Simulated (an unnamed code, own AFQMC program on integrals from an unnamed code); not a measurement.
**WSiH2 (septet): AFQMC on the coupled-cluster ladder at distance W1–Si2 = 1.998 Å, def2-SVP**

Aim: compute WSiH2 (septet) with auxiliary-field quantum Monte Carlo on the same integrals as coupled cluster, and set the energies side by side.

Computed with the unnamed code, Gaussian basis, and an in-house AFQMC program on its integrals; all values are calculated. Level: def2-SVP, frozen cores.

To be run: PBE (unrestricted); r2SCAN (unrestricted); CCSD(T) on UHF; PBE0 (unrestricted); B3LYP (unrestricted); CCSDT(Q) on UHF; wB97M-V (unrestricted); B2PLYP (unrestricted); Phaseless AFQMC, CISD trial on UHF; Phaseless AFQMC, single-determinant trial on UHF; Free-projection AFQMC, CISD trial on UHF.

1 further run of the same task is left out (it didn't finish).

### 1 What is computed

The geometry derives from a PBE0/def2-TZVP stationary point (not a proven minimum). One bond is set to the value named and the two fragments are kept rigid. No spin-orbit coupling is included. Elements past krypton take def2 core potentials.

4 atoms, charge 0, spin multiplicity 7.

Atoms are counted from 1 here; the program's logs count them from 0.

Bond lengths: W1–Si2 1.998 Å, Si2–H3 1.489 Å, Si2–H4 1.489 Å. Angles: W1–Si2–H3 124.8°, W1–Si2–H4 124.8°, H3–Si2–H4 110.4°.

### 2 PBE (unrestricted)

Input file in.yaml:

```yaml
crystal:
  periodic: [false, false, false]
  atoms:
    - {symbol: W, position_ang: [0.000000, 0.000000, 0.289126]}
    - {symbol: Si, position_ang: [0.000000, 0.000000, -1.708874]}
    - {symbol: H, position_ang: [0.000000, -1.223003, -2.558825]}
    - {symbol: H, position_ang: [0.000000, 1.223003, -2.558825]}
basis:
  gaussian: {orbitals: def2-SVP}
magnetization: {spin_polarized: true, initial_magnetization: 6}
hamiltonian: {xc: {name: PBE}}
output: {orbitals: {seedname: orbitals}}
```

On the command line:

```bash
$ dft run in.yaml --threads 1 --pin off --events-out ev --progress --plain --max-ram 8192MiB --backend cpu
```

Output:

```text
Functional definition: PBE
  name "PBE"
  cite "Perdew, Burke & Ernzerhof, Phys. Rev. Lett. 77, 3865 (1996) doi:10.1103/PhysRevLett.77.3865"
  parent pbe
  parameter kappa = 0.804
  parameter beta = 0.06672455060314922
  exchange = pbe_x(kappa = kappa, mu = beta*pi^2/3)
  correlation = pbe_c(beta = beta)
619 factors; their error is unknown
mean field evaluation 1: about -9719.2226 eV, gradient 2.1e1 eV
mean field evaluation 2: about -9713.0310 eV, gradient 3.9e1 eV
mean field evaluation 4: about -9722.1920 eV, gradient 3.6e0 eV
mean field evaluation 8: about -9722.2767 eV, gradient 2.8e-2 eV
mean field evaluation 16: about -9722.2281 eV, gradient 2.6e-5 eV
mean field evaluation 32: about -9720.2665 eV, gradient 4.7e0 eV
mean field -9722.22808514 eV, -357.2852921661 hartree, gradient 2.3e-5 eV, S^2 12.005300; 4 other end points of the search recorded, 0 dependent functions left out
reference -9722.22812652 eV, -357.2852936867 hartree; 18, 12 occupied and 42, 48 virtual orbitals, 619 factors
Total energy: -9722.22812652 eV, -357.2852936867 hartree
```

It took 3.5 s on 1 thread of AMD EPYC 7R13 (Zen 3), shared host; peak memory 0.74 GiB.

From the report: ⟨S²⟩ of the determinant 12.005 (pure septet: 12.00).

### 3 r2SCAN (unrestricted)

Changes to in.yaml since step 2:

```diff
@@ -10,3 +10,2 @@
 magnetization: {spin_polarized: true, initial_magnetization: 6}
-hamiltonian: {xc: {name: PBE}}
-output: {orbitals: {seedname: orbitals}}
+hamiltonian: {xc: {name: r2SCAN}}
```

Same command.

Output:

```text
Functional definition: r2SCAN
  name "r2SCAN"
  cite "Furness, Kaplan, Ning, Perdew & Sun, J. Phys. Chem. Lett. 11, 8208 (2020) doi:10.1021/acs.jpclett.0c02405"
  cite "Furness, Kaplan, Ning, Perdew & Sun, J. Phys. Chem. Lett. 11, 9248 (2020) doi:10.1021/acs.jpclett.0c03077"
  parent r2scan
  parameter k0 = 0.174
  parameter k1 = 0.065
  parameter a1 = 4.9479
  exchange = r2scan_x(k0 = k0, k1 = k1, a1 = a1)
  correlation = r2scan_c
619 factors; their error is unknown
mean field evaluation 1: about -9723.4074 eV, gradient 1.9e1 eV
mean field evaluation 2: about -9721.5342 eV, gradient 2.8e1 eV
mean field evaluation 4: about -9725.9188 eV, gradient 2.0e0 eV
mean field evaluation 8: about -9725.9430 eV, gradient 3.1e-2 eV
mean field evaluation 16: about -9725.8943 eV, gradient 2.2e-5 eV
mean field evaluation 32: about -9725.3826 eV, gradient 3.5e0 eV
mean field -9725.89428829 eV, -357.4200226467 hartree, gradient 2.2e-5 eV, S^2 12.009738; 4 other end points of the search recorded, 0 dependent functions left out
reference -9725.89430690 eV, -357.4200233308 hartree; 18, 12 occupied and 42, 48 virtual orbitals, 619 factors
Total energy: -9725.89430690 eV, -357.4200233308 hartree
```

It took 8.5 s on 1 thread of AMD EPYC 7R13 (Zen 3), shared host; peak memory 0.74 GiB.

From the report: ⟨S²⟩ of the determinant 12.010 (pure septet: 12.00).

### 4 CCSD(T) on UHF

Changes to in.yaml since step 3:

```diff
@@ -10,2 +10,2 @@
 magnetization: {spin_polarized: true, initial_magnetization: 6}
-hamiltonian: {xc: {name: r2SCAN}}
+correlation: {method: ccsd_t, electrons: outside_noble_gas, hamiltonian_folder: ham}
```

On the command line:

```bash
$ dft run in.yaml --threads 1 --pin off --events-out ev --progress --plain --max-ram 24576MiB --backend cuda --devices 0, --max-vram 18GiB
```

Output, cut to the lines that bear on the results:

```text
Functional definition: HF
  name "HF"
  cite "Fock, Z. Phys. 61, 126 (1930) doi:10.1007/BF01340294"
  parent pbe
[...]
587 factors; integrals over basis functions are off by at most 1.1e-3 eV
[...]
mean field -9692.29301940 eV, -356.1851987908 hartree, gradient 3.9e-6 eV, S^2 12.014242; 15 other end points of the search recorded, 0 dependent functions left out
determinant -9692.29301940 eV, -356.1851987908 hartree, with singles and doubles -9697.81208482 eV, -356.3880207041 hartree
determinant -9691.77385790 eV, -356.1661199577 hartree, with singles and doubles -9697.16790283 eV, -356.3643474524 hartree
determinant -9690.85089286 eV, -356.1322016178 hartree, with singles and doubles -9696.23797066 eV, -356.3301730756 hartree
determinant -9690.10998727 eV, -356.1049738398 hartree, with singles and doubles -9695.50865220 eV, -356.3033711166 hartree
[...]
determinant -9689.06697527 eV, -356.0666438555 hartree, with singles and doubles -9694.43375697 eV, -356.2638694454 hartree
determinant -9688.81260692 eV, -356.0572959913 hartree, with singles and doubles -9694.00792506 eV, -356.2482204113 hartree
determinant -9688.81074786 eV, -356.0572276719 hartree, with singles and doubles -9694.00497811 eV, -356.2481121130 hartree
9 core orbitals not correlated: weight in the atoms' cores, before any rotation towards them, 0.996 or more for the frozen orbitals, at most 0.002 for the correlated occupied ones
reference -9692.29301940 eV, -356.1851987908 hartree; 9, 3 occupied and 42, 48 virtual orbitals, 587 factors
second order -4.79765113 eV of doubles, -0.00000000 eV of singles
cycle   1  -5.51957097 eV  change   -5.1e-4 eV  update   1.1e-3
[...]
cycle   8  -5.52002026 eV  change    6.6e-6 eV  update   3.6e-6
perturbative correction -0.17324560 eV, -0.0063666582 hartree
Total energy: -9697.98628525 eV, -356.3944224518 hartree
```

It took 13 s on 1 × NVIDIA H100 80GB HBM3 with 1 thread of AMD EPYC 7R13 (Zen 3), shared host; peak host memory 0.78 GiB.

From the report: ⟨S²⟩ of the determinant 12.014 (pure septet: 12.00); correlation -5.6933 eV; T1 0.020; largest double amplitude 0.04.

This run also writes the integrals to the folder ham.

### 5 PBE0 (unrestricted)

Changes to in.yaml since step 4:

```diff
@@ -10,2 +10,3 @@
 magnetization: {spin_polarized: true, initial_magnetization: 6}
-correlation: {method: ccsd_t, electrons: outside_noble_gas, hamiltonian_folder: ham}
+hamiltonian: {xc: {name: PBE0}}
+output: {orbitals: {seedname: orbitals}}
```

On the command line:

```bash
$ dft run in.yaml --threads 1 --pin off --events-out ev --progress --plain --max-ram 8192MiB --backend cpu
```

Output:

```text
Functional definition: PBE0
  name "PBE0"
  cite "Adamo & Barone, J. Chem. Phys. 110, 6158 (1999) doi:10.1063/1.478522"
  cite "Perdew, Burke & Ernzerhof, Phys. Rev. Lett. 77, 3865 (1996) doi:10.1103/PhysRevLett.77.3865"
  parent pbe
  parameter a = 0.25
  parameter kappa = 0.804
  parameter beta = 0.06672455060314922
  exchange = (1 - a)*pbe_x(kappa = kappa, mu = beta*pi^2/3) + a*exact_x
  correlation = pbe_c(beta = beta)
587 factors; integrals over basis functions are off by at most 1.1e-3 eV
mean field evaluation 1: about -9720.0794 eV, gradient 1.7e1 eV
mean field evaluation 2: about -9719.7010 eV, gradient 2.0e1 eV
mean field evaluation 4: about -9721.8766 eV, gradient 1.2e0 eV
mean field evaluation 8: about -9721.9246 eV, gradient 1.6e-2 eV
mean field evaluation 16: about -9721.9246 eV, gradient 6.8e-5 eV
mean field -9721.92458166 eV, -357.2741386187 hartree, gradient 2.0e-5 eV, S^2 12.006267; 1 other end points of the search recorded, 0 dependent functions left out
reference -9721.92461282 eV, -357.2741397641 hartree; 18, 12 occupied and 42, 48 virtual orbitals, 587 factors
Total energy: -9721.92461282 eV, -357.2741397641 hartree
```

It took 2.8 s on 1 thread of AMD EPYC 7R13 (Zen 3), shared host; peak memory 0.74 GiB.

From the report: ⟨S²⟩ of the determinant 12.006 (pure septet: 12.00).

### 6 B3LYP (unrestricted)

Changes to in.yaml since step 5:

```diff
@@ -10,3 +10,2 @@
 magnetization: {spin_polarized: true, initial_magnetization: 6}
-hamiltonian: {xc: {name: PBE0}}
-output: {orbitals: {seedname: orbitals}}
+hamiltonian: {xc: {name: B3LYP}}
```

Launched as before.

Output, cut to the lines that bear on the results:

```text
Functional definition: B3LYP
  name "B3LYP"
  cite "Stephens, Devlin, Chabalowski & Frisch, J. Phys. Chem. 98, 11623 (1994) doi:10.1021/j100096a001"
  cite "Becke, Phys. Rev. A 38, 3098 (1988) doi:10.1103/PhysRevA.38.3098"
  cite "Lee, Yang & Parr, Phys. Rev. B 37, 785 (1988) doi:10.1103/PhysRevB.37.785"
  cite "Vosko, Wilk & Nusair, Can. J. Phys. 58, 1200 (1980) doi:10.1139/p80-159"
[...]
587 factors; integrals over basis functions are off by at most 1.1e-3 eV
[...]
mean field -9726.33376639 eV, -357.4361731691 hartree, gradient 7.9e-6 eV, S^2 12.003699; 4 other end points of the search recorded, 0 dependent functions left out
reference -9726.33397579 eV, -357.4361808644 hartree; 18, 12 occupied and 42, 48 virtual orbitals, 587 factors
Total energy: -9726.33397579 eV, -357.4361808644 hartree
```

Wall time 5.5 s (1 thread of AMD EPYC 7R13 (Zen 3), shared host); peak memory 0.74 GiB.

From the report: ⟨S²⟩ of the determinant 12.004 (pure septet: 12.00).

### 7 CCSDT(Q) on UHF

Changes to in.yaml since step 6:

```diff
@@ -10,2 +10,2 @@
 magnetization: {spin_polarized: true, initial_magnetization: 6}
-hamiltonian: {xc: {name: B3LYP}}
+correlation: {method: ccsdt_q, electrons: outside_noble_gas}
```

On the command line:

```bash
$ dft run in.yaml --threads 1 --pin off --events-out ev --progress --plain --max-ram 24576MiB --backend cuda --devices 0, --max-vram 18GiB
```

Output, cut to the lines that bear on the results:

```text
Functional definition: HF
  name "HF"
  cite "Fock, Z. Phys. 61, 126 (1930) doi:10.1007/BF01340294"
  parent pbe
[...]
1044 factors; integrals over basis functions are off by at most 1.6e-7 eV
[...]
mean field -9692.29307266 eV, -356.1852007479 hartree, gradient 3.8e-6 eV, S^2 12.014242; 15 other end points of the search recorded, 0 dependent functions left out
determinant -9692.29307266 eV, -356.1852007479 hartree, with singles and doubles -9697.81211136 eV, -356.3880216795 hartree
determinant -9691.77392011 eV, -356.1661222438 hartree, with singles and doubles -9697.16793803 eV, -356.3643487463 hartree
determinant -9690.85096574 eV, -356.1322042963 hartree, with singles and doubles -9696.23801741 eV, -356.3301747935 hartree
determinant -9690.11005432 eV, -356.1049763036 hartree, with singles and doubles -9695.50868887 eV, -356.3033724642 hartree
[...]
determinant -9689.06705121 eV, -356.0666466466 hartree, with singles and doubles -9694.43380535 eV, -356.2638712233 hartree
determinant -9688.81268413 eV, -356.0572988287 hartree, with singles and doubles -9694.00798153 eV, -356.2482224868 hartree
determinant -9688.81082592 eV, -356.0572305406 hartree, with singles and doubles -9694.00501788 eV, -356.2481135745 hartree
9 core orbitals not correlated: weight in the atoms' cores, before any rotation towards them, 0.996 or more for the frozen orbitals, at most 0.002 for the correlated occupied ones
reference -9692.29307266 eV, -356.1852007479 hartree; 9, 3 occupied and 42, 48 virtual orbitals, 1044 factors
second order -4.79764630 eV of doubles, -0.00000000 eV of singles
cycle   1  -5.28075288 eV  change   -4.8e-1 eV  update   8.2e-2
[...]
cycle  21  -5.72285801 eV  change   -4.8e-7 eV  update   7.4e-7
perturbative correction -0.01067236 eV, -0.0003922019 hartree
Total energy: -9698.02660302 eV, -356.3959041025 hartree
```

It took 19 s on 1 × NVIDIA H100 80GB HBM3 with 1 thread of AMD EPYC 7R13 (Zen 3), shared host; peak host memory 0.83 GiB.

From the report: ⟨S²⟩ of the determinant 12.014 (pure septet: 12.00); correlation -5.7335 eV; T1 0.021; largest double amplitude 0.07.

(Part 1 of 2 ends here.)
